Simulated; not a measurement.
# K3LuSi2O7: from the listed structure to its properties

This session takes K3LuSi2O7 and sets out to find the equilibrium cell.

Method: DFT r2SCAN, scalar-relativistic, plane waves, PAW.

### Step 1. The structure to begin with

Symmetry: P6_3/mmc, No. 194, hexagonal system. Conventional cell: a = 5.712 Å, b = 5.712 Å, c = 13.888 Å, α = 90.00°, β = 90.00°, γ = 120.00°. Around K (site symmetry -6m2) lie 6 O at 2.78 Å. Around K (site symmetry 3m) lie 9 O at 2.86 to 3.02 Å and 1 Si at 3.11 Å. Lu (site symmetry -3m) is surrounded by 6 O at 2.22 Å. Si (site symmetry 3m) is surrounded by 4 O at 1.60 to 1.64 Å. O (site symmetry m) has 1 Si at 1.60 Å and 1 Lu at 2.22 Å in its first shell of neighbours. O (site symmetry -6m2) has 2 Si at 1.64 Å in its first shell of neighbours.

As a file:

```cif
data_structure
_symmetry_space_group_name_H-M 'P 1'
_symmetry_Int_Tables_number 1
_cell_length_a 5.7116
_cell_length_b 5.7116
_cell_length_c 13.8883
_cell_angle_alpha 90.000
_cell_angle_beta 90.000
_cell_angle_gamma 120.000
_cell_volume 392.37
loop_
_atom_site_label
_atom_site_type_symbol
_atom_site_fract_x
_atom_site_fract_y
_atom_site_fract_z
_atom_site_occupancy
K1 K 0.00000 0.00000 0.25000 1
K2 K 0.00000 0.00000 0.75000 1
K3 K 0.33333 0.66667 0.09220 1
K4 K 0.66667 0.33333 0.59220 1
K5 K 0.33333 0.66667 0.40780 1
K6 K 0.66667 0.33333 0.90780 1
Lu1 Lu 0.00000 0.00000 0.00000 1
Lu2 Lu 0.00000 0.00000 0.50000 1
Si1 Si 0.66667 0.33333 0.13170 1
Si2 Si 0.33333 0.66667 0.63170 1
Si3 Si 0.66667 0.33333 0.36830 1
Si4 Si 0.33333 0.66667 0.86830 1
O1 O 0.35960 0.17980 0.09610 1
O2 O 0.17980 0.35960 0.59610 1
O3 O 0.82020 0.17980 0.09610 1
O4 O 0.64040 0.82020 0.59610 1
O5 O 0.82020 0.64040 0.09610 1
O6 O 0.17980 0.82020 0.59610 1
O7 O 0.82020 0.64040 0.40390 1
O8 O 0.64040 0.82020 0.90390 1
O9 O 0.82020 0.17980 0.40390 1
O10 O 0.17980 0.35960 0.90390 1
O11 O 0.35960 0.17980 0.40390 1
O12 O 0.17980 0.82020 0.90390 1
O13 O 0.66667 0.33333 0.25000 1
O14 O 0.33333 0.66667 0.75000 1
```

Source of the structure: the Crystallography Open Database.

### Step 2. Probe: one point at the start

The input, input.yaml:

```yaml
crystal:
  lattice:
    - [5.7116, 0.0, 0.0]
    - [-2.8558, 4.9463906963, 0.0]
    - [0.0, 0.0, 13.8883]
  atoms:
    - { symbol: K, position: [0.0, 0.0, 0.25] }
    - { symbol: K, position: [0.0, 0.0, 0.75] }
    - { symbol: K, position: [0.3333333333, 0.6666666667, 0.0922] }
    - { symbol: K, position: [0.6666666667, 0.3333333333, 0.5922] }
    - { symbol: K, position: [0.3333333333, 0.6666666667, 0.4078] }
    - { symbol: K, position: [0.6666666667, 0.3333333333, 0.9078] }
    - { symbol: Lu, position: [0.0, 0.0, 0.0] }
    - { symbol: Lu, position: [0.0, 0.0, 0.5] }
    - { symbol: Si, position: [0.6666666667, 0.3333333333, 0.1317] }
    - { symbol: Si, position: [0.3333333333, 0.6666666667, 0.6317] }
    - { symbol: Si, position: [0.6666666667, 0.3333333333, 0.3683] }
    - { symbol: Si, position: [0.3333333333, 0.6666666667, 0.8683] }
    - { symbol: O, position: [0.3596, 0.1798, 0.0961] }
    - { symbol: O, position: [0.1798, 0.3596, 0.5961] }
    - { symbol: O, position: [0.8202, 0.1798, 0.0961] }
    - { symbol: O, position: [0.6404, 0.8202, 0.5961] }
    - { symbol: O, position: [0.8202, 0.6404, 0.0961] }
    - { symbol: O, position: [0.1798, 0.8202, 0.5961] }
    - { symbol: O, position: [0.8202, 0.6404, 0.4039] }
    - { symbol: O, position: [0.6404, 0.8202, 0.9039] }
    - { symbol: O, position: [0.8202, 0.1798, 0.4039] }
    - { symbol: O, position: [0.1798, 0.3596, 0.9039] }
    - { symbol: O, position: [0.3596, 0.1798, 0.4039] }
    - { symbol: O, position: [0.1798, 0.8202, 0.9039] }
    - { symbol: O, position: [0.6666666667, 0.3333333333, 0.25] }
    - { symbol: O, position: [0.3333333333, 0.6666666667, 0.75] }
basis:
  ecutwfc: 500
kpoints:
  mp_grid: { grid: [6, 6, 2] }
hamiltonian:
  xc: r2scan
scf:
  occupations: { method: gaussian, width: 0.1 }
output:
  forces: true
  stress: true
  eigenvalues: true
```

Started as:

```
> dft run input.yaml --threads 8 --pin off --max-ram 22528MiB --backend cpu --events-out ev --progress --plain --runs-dir out
```

The log of the run, shortened:

```text
Warning: RAYON_NUM_THREADS=8 ignored (pool sized by the plan → 8); use --threads N
[...]
Pseudopotentials: kind: paw
Pseudopotential: K, paw, valence charge 9, recommended cutoff 500 eV (meta_gga), K.paw
Pseudopotential: Lu, paw, valence charge 25, recommended cutoff 500 eV (meta_gga), Lu.paw
Pseudopotential: Si, paw, valence charge 4, recommended cutoff 500 eV (meta_gga), Si.paw
Pseudopotential: O, paw, valence charge 6, recommended cutoff 500 eV (meta_gga), O.paw
Functional definition: r2SCAN
[...]
Crystal: 26 atoms, lattice volume = 392.370 Å³
Basis set: ecut = 500 eV, 9999 PW (Γ), exchange–correlation on 180×180×432 points (64 copies of the dense FFT grid, shifted against one another)
Bands: 128, of which v1, the nominal top of the filled ones, is band 102 counted from 1 (101 counted from 0)
Symmetry: 24 space group operations
Space group: P63/mmc (ITA 194), of the structure as read, at distance tolerance 7.3e-5 Å
k-points: 14 of 72
[...]
SCF iter   1: F=—  HF=-49297.907415 eV  |F-HF|=—  |Δ(HF+E_count)|=         —  Δρ=7.50e-3  dr2=2.14e-1  dr2_τ=1.50e0  ethr=1.77e-3  ⟨swp⟩=8.0  Hψ=8632  notcnv=0  defer=46
[...]
SCF iter   9: F=-49298.487382 eV  HF=-49298.487382 eV  |F-HF|=9.79e-8  |Δ(HF+E_count)|=   5.81e-7  Δρ=3.42e-6  dr2=6.93e-8  dr2_τ=3.27e-9  ethr=4.90e-11  ⟨swp⟩=10.5  Hψ=8252  notcnv=0
[...]
SCF converged after 9 iterations
Free energy (F): -49298.487382 eV
[...]
E sigma→0 (E₀):  -49298.487382 eV
Fermi energy:    7.519726 eV
[...]
--- Forces (eV/Å), atoms counted from 1 ---
  atom   1  K      0.00000000     0.00000000     0.00000000
  atom   2  K      0.00000000    -0.00000000    -0.00000000
  atom   3  K      0.00000000    -0.00000000    -0.05422280
  atom   4  K      0.00000000     0.00000000    -0.05422280
  atom   5  K      0.00000000    -0.00000000     0.05422280
  atom   6  K      0.00000000     0.00000000     0.05422280
  atom   7  Lu    -0.00000000     0.00000000     0.00000000
  atom   8  Lu     0.00000000     0.00000000     0.00000000
[...]
--- Stress (GPa, compression-positive) ---
        2.831607      -0.000000      -0.000000
        0.000000       2.831607       0.000000
       -0.000000       0.000000       1.604420
  P = ⅓ Tr σ = 2.4225 GPa (24.225 kbar)
--- Band table (eV; the first three rows and the last of 14) ---
[...]
```

Wall time 15 s (8 threads of Arm Neoverse V1, shared host); peak memory 3.7 GiB.

From the probe: pressure 2.4 GPa, largest force 1.12 eV/Å, gap on this mesh 4.23 eV. 

### Step 3. A loose first relaxation

input.yaml: that of step 2 with these lines changed.

```diff
@@ -44 +44,6 @@
   eigenvalues: true
+relax:
+  adjacent_minimum: "off"
+  f_tol: 0.05
+  max_steps: 80
+  cell: { stress_tol: 0.5 }
```

Started as:

```
> dft run input.yaml --threads 8 --pin off --max-ram 22528MiB --backend cpu --events-out ev --progress --plain --runs-dir out
```

The log of the run:

```text
Warning: RAYON_NUM_THREADS=8 ignored (pool sized by the plan → 8); use --threads N
Engine: dft, aarch64-unknown-linux-gnu
[... 6 set-up lines as earlier in the session ...]
  parameter k0 = 0.174
  parameter k1 = 0.065
  parameter a1 = 4.9479
  exchange = r2scan_x(k0 = k0, k1 = k1, a1 = a1)
  correlation = r2scan_c
Crystal: 26 atoms, lattice volume = 392.370 Å³
Basis set: ecut = 500 eV, 9999 PW (Γ), exchange–correlation on 180×180×432 points (64 copies of the dense FFT grid, shifted against one another)
Bands: 128, of which v1, the nominal top of the filled ones, is band 102 counted from 1 (101 counted from 0)
[... 2 set-up lines as earlier in the session ...]
k-points: 14 of 72
Non-local potential: K, projectors of the file, l = 0: 3, l = 1: 2, l = 2: 2
Non-local potential: Lu, projectors of the file, l = 0: 3, l = 1: 2, l = 2: 2, l = 3: 3
Non-local potential: Si, projectors of the file, l = 0: 2, l = 1: 2, l = 2: 2
Non-local potential: O, projectors of the file, l = 0: 2, l = 1: 2, l = 2: 1
PAW form: soft (Blöchl's): semilocal exchange-correlation on the pseudo side does not see the compensation charge
PAW frozen core: K, regenerated for the run's functional (the file was generated under x = pbe(κ = 0.804, μ = 0.2195149727645171), c = pbe(β = 0.06672455060314922))
PAW frozen core: Lu, regenerated for the run's functional (the file was generated under x = pbe(κ = 0.804, μ = 0.2195149727645171), c = pbe(β = 0.06672455060314922))
PAW frozen core: Si, regenerated for the run's functional (the file was generated under x = pbe(κ = 0.804, μ = 0.2195149727645171), c = pbe(β = 0.06672455060314922))
PAW frozen core: O, regenerated for the run's functional (the file was generated under x = pbe(κ = 0.804, μ = 0.2195149727645171), c = pbe(β = 0.06672455060314922))
PAW one-centre angular grid: K, 302 points (default); XC on 160 Gauss nodes
PAW one-centre angular grid: Lu, 974 points (default); XC on 160 Gauss nodes
PAW one-centre angular grid: Si, 302 points (default); XC on 160 Gauss nodes
PAW one-centre angular grid: O, 302 points (default); XC on 160 Gauss nodes
Initial density: superposition of atomic densities (neutral atoms: chi_scale 0, normalization atom), corrected by the library's trained network
Initial wavefunctions: pseudopotential atomic-orbital guess
Functional: x = r2scan, c = r2scan; τ floored in thin density (d = 2e-4 eV/Å³)
SCF iter   1: F=—  HF=-49297.907415 eV  |F-HF|=—  |Δ(HF+E_count)|=         —  Δρ=7.50e-3  dr2=2.14e-1  dr2_τ=1.50e0  ethr=1.77e-3  ⟨swp⟩=8.0  Hψ=8632  notcnv=0  defer=46
preconditioner: auto → Resta (q_TF=auto, 2.447 Å⁻¹)  ε∞=3.5  [insulator: Δε(μ)=4.419 eV  Ē_g=16.346 eV  σ=0.100 eV  W_gap=1.00  n_scr=94 (ndim 8)  ℏωp=25.7 eV  f_vac=0.117  D(μ)=0.00/eV (n_scr^D=0)  ε∞_Penn≈3.5]
SCF iter   2: F=—  HF=-49298.513099 eV  |F-HF|=—  |Δ(HF+E_count)|=   6.06e-1  Δρ=4.75e-3  dr2=5.91e-2  dr2_τ=9.57e-3  ethr=1.05e-4  ⟨swp⟩=2.0  Hψ=3578  notcnv=0  defer=286
SCF iter   3: F=—  HF=-49298.491657 eV  |F-HF|=—  |Δ(HF+E_count)|=   2.14e-2  Δρ=3.01e-3  dr2=2.20e-2  dr2_τ=1.77e-3  ethr=2.90e-5  ⟨swp⟩=2.0  Hψ=3035  notcnv=0  defer=286
SCF iter   4: F=—  HF=-49298.488055 eV  |F-HF|=—  |Δ(HF+E_count)|=   3.60e-3  Δρ=1.07e-3  dr2=4.86e-3  dr2_τ=3.12e-4  ethr=1.08e-5  ⟨swp⟩=3.0  Hψ=3630  notcnv=0  defer=286
SCF iter   5: F=—  HF=-49298.487246 eV  |F-HF|=—  |Δ(HF+E_count)|=   8.09e-4  Δρ=2.30e-4  dr2=2.22e-4  dr2_τ=2.57e-5  ethr=2.38e-6  ⟨swp⟩=2.0  Hψ=2709  notcnv=0  defer=286
SCF iter   6: F=—  HF=-49298.487355 eV  |F-HF|=—  |Δ(HF+E_count)|=   1.09e-4  Δρ=9.17e-5  dr2=5.94e-5  dr2_τ=2.93e-6  ethr=1.09e-7  ⟨swp⟩=2.0  Hψ=2738  notcnv=0  defer=286
SCF iter   7: F=—  HF=-49298.487377 eV  |F-HF|=—  |Δ(HF+E_count)|=   2.23e-5  Δρ=3.50e-5  dr2=7.10e-6  dr2_τ=4.52e-7  ethr=2.91e-8  ⟨swp⟩=2.0  Hψ=2730  notcnv=0  defer=286
SCF iter   8: F=—  HF=-49298.487382 eV  |F-HF|=—  |Δ(HF+E_count)|=   4.89e-6  Δρ=1.94e-5  dr2=1.56e-6  dr2_τ=1.10e-7  ethr=3.48e-9  ⟨swp⟩=2.0  Hψ=2738  notcnv=0  defer=286
SCF iter   9: F=-49298.487382 eV  HF=-49298.487382 eV  |F-HF|=9.82e-8  |Δ(HF+E_count)|=   5.82e-7  Δρ=3.40e-6  dr2=6.89e-8  dr2_τ=3.26e-9  ethr=4.90e-11  ⟨swp⟩=11.9  Hψ=10744  notcnv=0
SCF 1 converged in 9 iterations: F = -49298.487382 eV  dr2 = 6.89e-8
relax step   1: F+E_penalty+E_count = -49298.48738248 eV  Δ(F+E_penalty+E_count) = +0.000e0 eV  max|allowed force component| = 1.039e0 eV/Å  Δτ_max = 0.0000 Å  P = +2.423 GPa  Ω = 392.370 Å³  (9 SCF iters, dr2 threshold 1.00e-7 eV, accepted)
[... 15 lines left out ...]
relax step   2: F+E_penalty+E_count = -49298.59770256 eV  Δ(F+E_penalty+E_count) = -1.103e-1 eV  max|allowed force component| = 4.783e-1 eV/Å  Δτ_max = 0.0700 Å  P = +2.006 GPa  Ω = 391.325 Å³  energy of the carried Pulay correction = +3.804e-4 eV  (8 SCF iters, dr2 threshold 2.60e-6 eV, accepted)
[... 13 lines left out ...]
relax step   3: F+E_penalty+E_count = -49298.64665485 eV  Δ(F+E_penalty+E_count) = -4.895e-2 eV  max|allowed force component| = 4.994e-2 eV/Å  Δτ_max = 0.0472 Å  P = +0.331 GPa  Ω = 395.191 Å³  energy of the carried Pulay correction = -1.023e-3 eV  (8 SCF iters, dr2 threshold 2.60e-6 eV, accepted)
[... 9 lines left out ...]
relax step   4: F+E_penalty+E_count = -49298.64767841 eV  Δ(F+E_penalty+E_count) = -1.024e-3 eV  max|allowed force component| = 4.992e-2 eV/Å  Δτ_max = 0.0000 Å  P = +0.330 GPa  Ω = 395.191 Å³  stress off target by 3.32e-1 GPa  SCF on the basis re-selected at this cell (its energy is not comparable with the rows above)  (5 SCF iters)
basis re-selected at this cell: Δ(F+E_penalty+E_count) = -1.024e-3 eV, ΔP = -0.002 GPa vs the last step (what re-selecting the basis moved, of the pressure what is left beyond the Pulay correction that the steps carried, after the strain that the cell walked since its last selection, with what the two solves' SCF thresholds leave and, on support functions, any second-order correction that the steps lacked; it is no measure of the basis error at this ecutwfc). This SCF's stress stands 3.32e-1 GPa from its target on what of the cell is left free (relax.cell.stress_tol is 5.00e-1 GPa) and its largest allowed force component is 4.99e-2 eV/Å (relax.f_tol is 5.00e-2 eV/Å): within both
SCF converged after 5 iterations
Free energy (F): -49298.647678 eV
Harris-Foulkes:  -49298.647679 eV  (|F-HF|=1.43e-7)
Internal energy: -49298.647678 eV  (E = F + TS)
E sigma→0 (E₀):  -49298.647678 eV
Fermi energy:    7.431258 eV
--- Per-component energies (eV) ---
  E_band       = -964.991609
  E_kinetic    = 5057.312740
  E_local      = -27553.174078  (includes V_loc(G=0)·N_el)
  E_nonlocal   = 1974.174800
  E_hartree    = 11365.148613
  E_xc         = -2489.845925
  E_vxc        = -3418.745993  (∫ρ·V_xc dr)
  E_paw        = -23820.085866  (= ΣΔE_a)
  E_vpaw       = 37.968500  (= ΣTr[D̂ρ^β])
  E_aug_tail   = 0.014801  (compensation charges beyond the density's cutoff)
  E_vtau       = 207.155388  (kinetic-family band-sum trace: ∫τ·v_τ [+ j·A + Jᵃ·Aᵃ] dr)
  E_ewald      = -13831.617795
  E_core_change = -0.574969  (= ΣΔE_core)
  E_smearing   = -0.000000  (= −TS)
  E_closure    = 0.000000  (closes the sum)
  Σ components = -49298.647678   (vs F -49298.647678, Δ=0.00e0)
--- Forces (eV/Å), atoms counted from 1 ---
  atom   1  K     -0.00000000    -0.00000000     0.00000000
  atom   2  K     -0.00000000     0.00000000    -0.00000000
  atom   3  K      0.00000000     0.00000000    -0.03647110
  atom   4  K      0.00000000    -0.00000000    -0.03647110
  atom   5  K      0.00000000     0.00000000     0.03647110
  atom   6  K     -0.00000000    -0.00000000     0.03647110
  atom   7  Lu     0.00000000     0.00000000     0.00000000
  atom   8  Lu     0.00000000    -0.00000000     0.00000000
  atom   9  Si    -0.00000000     0.00000000     0.04485407
  atom  10  Si    -0.00000000    -0.00000000     0.04485407
  atom  11  Si     0.00000000     0.00000000    -0.04485407
  atom  12  Si    -0.00000000    -0.00000000    -0.04485407
  atom  13  O      0.00449519     0.00259530     0.04992343
  atom  14  O     -0.00000000     0.00519059     0.04992343
  atom  15  O     -0.00449519     0.00259530     0.04992343
  atom  16  O     -0.00449519    -0.00259530     0.04992343
  atom  17  O      0.00000000    -0.00519059     0.04992343
  atom  18  O      0.00449519    -0.00259530     0.04992343
  atom  19  O      0.00000000    -0.00519059    -0.04992343
  atom  20  O     -0.00449519    -0.00259530    -0.04992343
  atom  21  O     -0.00449519     0.00259530    -0.04992343
  atom  22  O      0.00000000     0.00519059    -0.04992343
  atom  23  O      0.00449519     0.00259530    -0.04992343
  atom  24  O      0.00449519    -0.00259530    -0.04992343
  atom  25  O      0.00000000     0.00000000    -0.00000000
  atom  26  O      0.00000000    -0.00000000     0.00000000
  max |Σ_I F_I| component: 3.74e-17 eV/Å
--- Stress (GPa, compression-positive) ---
        0.328208       0.000000      -0.000000
        0.000000       0.328208       0.000000
       -0.000000       0.000000       0.332234
  P = ⅓ Tr σ = 0.3295 GPa (3.295 kbar)
--- Band table (eV; the first three rows and the last of 14) ---
  k-point 0: bands = ["-49.0309", "-49.0309", "-23.9299", "-23.9271", "-23.9153", "-23.9124", "-23.7454", "-23.7447", "-19.3201", "-19.3173", "-19.2985", "-19.2985", "-19.2984", "-19.2984", "-14.5390", "-14.4841", "-13.4255", "-13.0975", "-12.9339", "-12.6479", "-12.2194", "-12.2194", "-12.2011", "-12.2011", "-11.9696", "-11.9696", "-11.9500", "-11.9500", "-6.8810", "-6.8749", "-6.7936", "-6.7613", "-6.7441", "-6.7441", "-6.7085", "-6.7085", "-6.6749", "-6.6749", "-6.6495", "-6.6495", "-6.5247", "-6.5247", "-6.5140", "-6.5140", "-6.4258", "-6.4134", "-2.6154", "-2.3593", "-0.5819", "0.2636", "0.3981", "0.9512", "0.9681", "0.9681", "1.3284", "1.3284", "1.4476", "1.4476", "2.0093", "2.0093", "2.4153", "2.7200", "2.7200", "2.9299", "2.9673", "2.9673", "3.0029", "3.0509", "3.0509", "3.2392", "3.2392", "3.4344", "3.4344", "3.4661", "3.4733", "3.4733", "3.8637", "3.8637", "3.8733", "3.8737", "3.9658", "3.9667", "4.0055", "4.0055", "4.2540", "4.3409", "4.3409", "4.5232", "4.5620", "4.5620", "4.6899", "4.6899", "4.7695", "4.7695", "4.9209", "4.9209", "5.1100", "5.1100", "5.1987", "5.2051", "5.3332", "5.3405", "9.5210", "10.2194", "12.0967", "12.0967", "12.1947", "12.3693", "12.3869", "12.3869", "12.6486", "12.9051", "12.9051", "13.0325", "13.0325", "13.3144", "13.6707", "13.7844", "13.7844", "13.8528", "13.8528", "14.1124", "14.4896", "14.4896", "14.9453", "14.9453", "15.2235", "15.2235"]
[... 3 lines left out ...]
--- Relaxed structure (3 steps of the walk, 3 accepted, 1 SCFs on fresh bases) ---
  F+E_penalty+E_count = -49298.64767841 eV   max|allowed force component| = 4.992e-2 eV/Å   (the final SCF, on the basis selected at the relaxed cell)
  cell:  # Å, volume = 395.1913 Å³
    - [5.720442147539583, 0.0, -1.0017097815671349e-34]
    - [-2.8602210737697913, 4.954048220648488, 5.151562779661276e-19]
    - [-2.435752846711226e-34, 1.446437488381415e-18, 13.94496957922764]
  atoms:
    - { symbol: K, position: [-2.842127122739724e-20, -1.0116487625246563e-20, 0.25] }
    - { symbol: K, position: [-2.8421271227404034e-20, -1.0116487625259455e-20, 0.7500000000000001] }
    - { symbol: K, position: [0.3333333333333333, 0.6666666666666666, 0.09055787923383554] }
    - { symbol: K, position: [0.6666666666666666, 0.3333333333333333, 0.5905578792338355] }
    - { symbol: K, position: [0.3333333333333333, 0.6666666666666666, 0.4094421207661645] }
    - { symbol: K, position: [0.6666666666666666, 0.3333333333333333, 0.9094421207661646] }
    - { symbol: Lu, position: [-2.842127122740144e-20, -1.0116487625253516e-20, 5.764863981171113e-20] }
    - { symbol: Lu, position: [-2.8421271227401386e-20, -1.0116487625253532e-20, 0.5] }
    - { symbol: Si, position: [0.6666666666666666, 0.3333333333333333, 0.13140839744287133] }
    - { symbol: Si, position: [0.3333333333333333, 0.6666666666666666, 0.6314083974428714] }
    - { symbol: Si, position: [0.6666666666666666, 0.3333333333333333, 0.3685916025571287] }
    - { symbol: Si, position: [0.3333333333333333, 0.6666666666666666, 0.8685916025571288] }
    - { symbol: O, position: [0.3562986833807755, 0.17814934169038776, 0.09481723763834847] }
    - { symbol: O, position: [0.17814934169038776, 0.3562986833807755, 0.5948172376383485] }
    - { symbol: O, position: [0.8218506583096123, 0.17814934169038776, 0.09481723763834847] }
    - { symbol: O, position: [0.6437013166192245, 0.8218506583096123, 0.5948172376383485] }
    - { symbol: O, position: [0.8218506583096123, 0.6437013166192246, 0.09481723763834847] }
    - { symbol: O, position: [0.1781493416903878, 0.8218506583096123, 0.5948172376383485] }
    - { symbol: O, position: [0.8218506583096123, 0.6437013166192246, 0.40518276236165157] }
    - { symbol: O, position: [0.6437013166192245, 0.8218506583096123, 0.9051827623616516] }
    - { symbol: O, position: [0.8218506583096123, 0.17814934169038776, 0.40518276236165157] }
    - { symbol: O, position: [0.17814934169038776, 0.3562986833807755, 0.9051827623616516] }
    - { symbol: O, position: [0.3562986833807755, 0.17814934169038776, 0.40518276236165157] }
    - { symbol: O, position: [0.1781493416903878, 0.8218506583096123, 0.9051827623616516] }
    - { symbol: O, position: [0.6666666666666666, 0.3333333333333333, 0.25] }
    - { symbol: O, position: [0.3333333333333333, 0.6666666666666666, 0.7500000000000001] }
```

It took 65 s on 8 threads of Arm Neoverse V1, shared host; peak memory 3.7 GiB.

Step by step:

| step | energy from step 1 (eV/cell) | largest force component (eV/Å) | pressure (GPa) | volume (Å³) |
| --- | --- | --- | --- | --- |
| 1 | 0.0000 | 1.0389 | 2.42 | 392.37 |
| 2 | -0.1103 | 0.4783 | 2.01 | 391.33 |
| 3 | -0.1593 | 0.0499 | 0.33 | 395.19 |
| 4 | -0.1603 | 0.0499 | 0.33 | 395.19 |

Step 1 is the start. Step 4 repeats the geometry before it on a plane-wave basis chosen anew for that cell, so its energy need not be comparable with the rows above.

|  | before | after | change |
| --- | --- | --- | --- |
| a (Å) | 5.712 | 5.720 | +0.2 % |
| b (Å) | 5.712 | 5.720 | +0.2 % |
| c (Å) | 13.888 | 13.945 | +0.4 % |
| volume (Å³/atom) | 15.09 | 15.20 | +0.7 % |
| shortest distance (Å) | 1.597 | 1.620 | +1.4 % |
| space group (0.01 Å) | P6_3/mmc | P6_3/mmc | same |

Forces and stress were held to the start's 24 operations: a distortion of lower symmetry was not tested.

(Continued in part 2 of 2.)
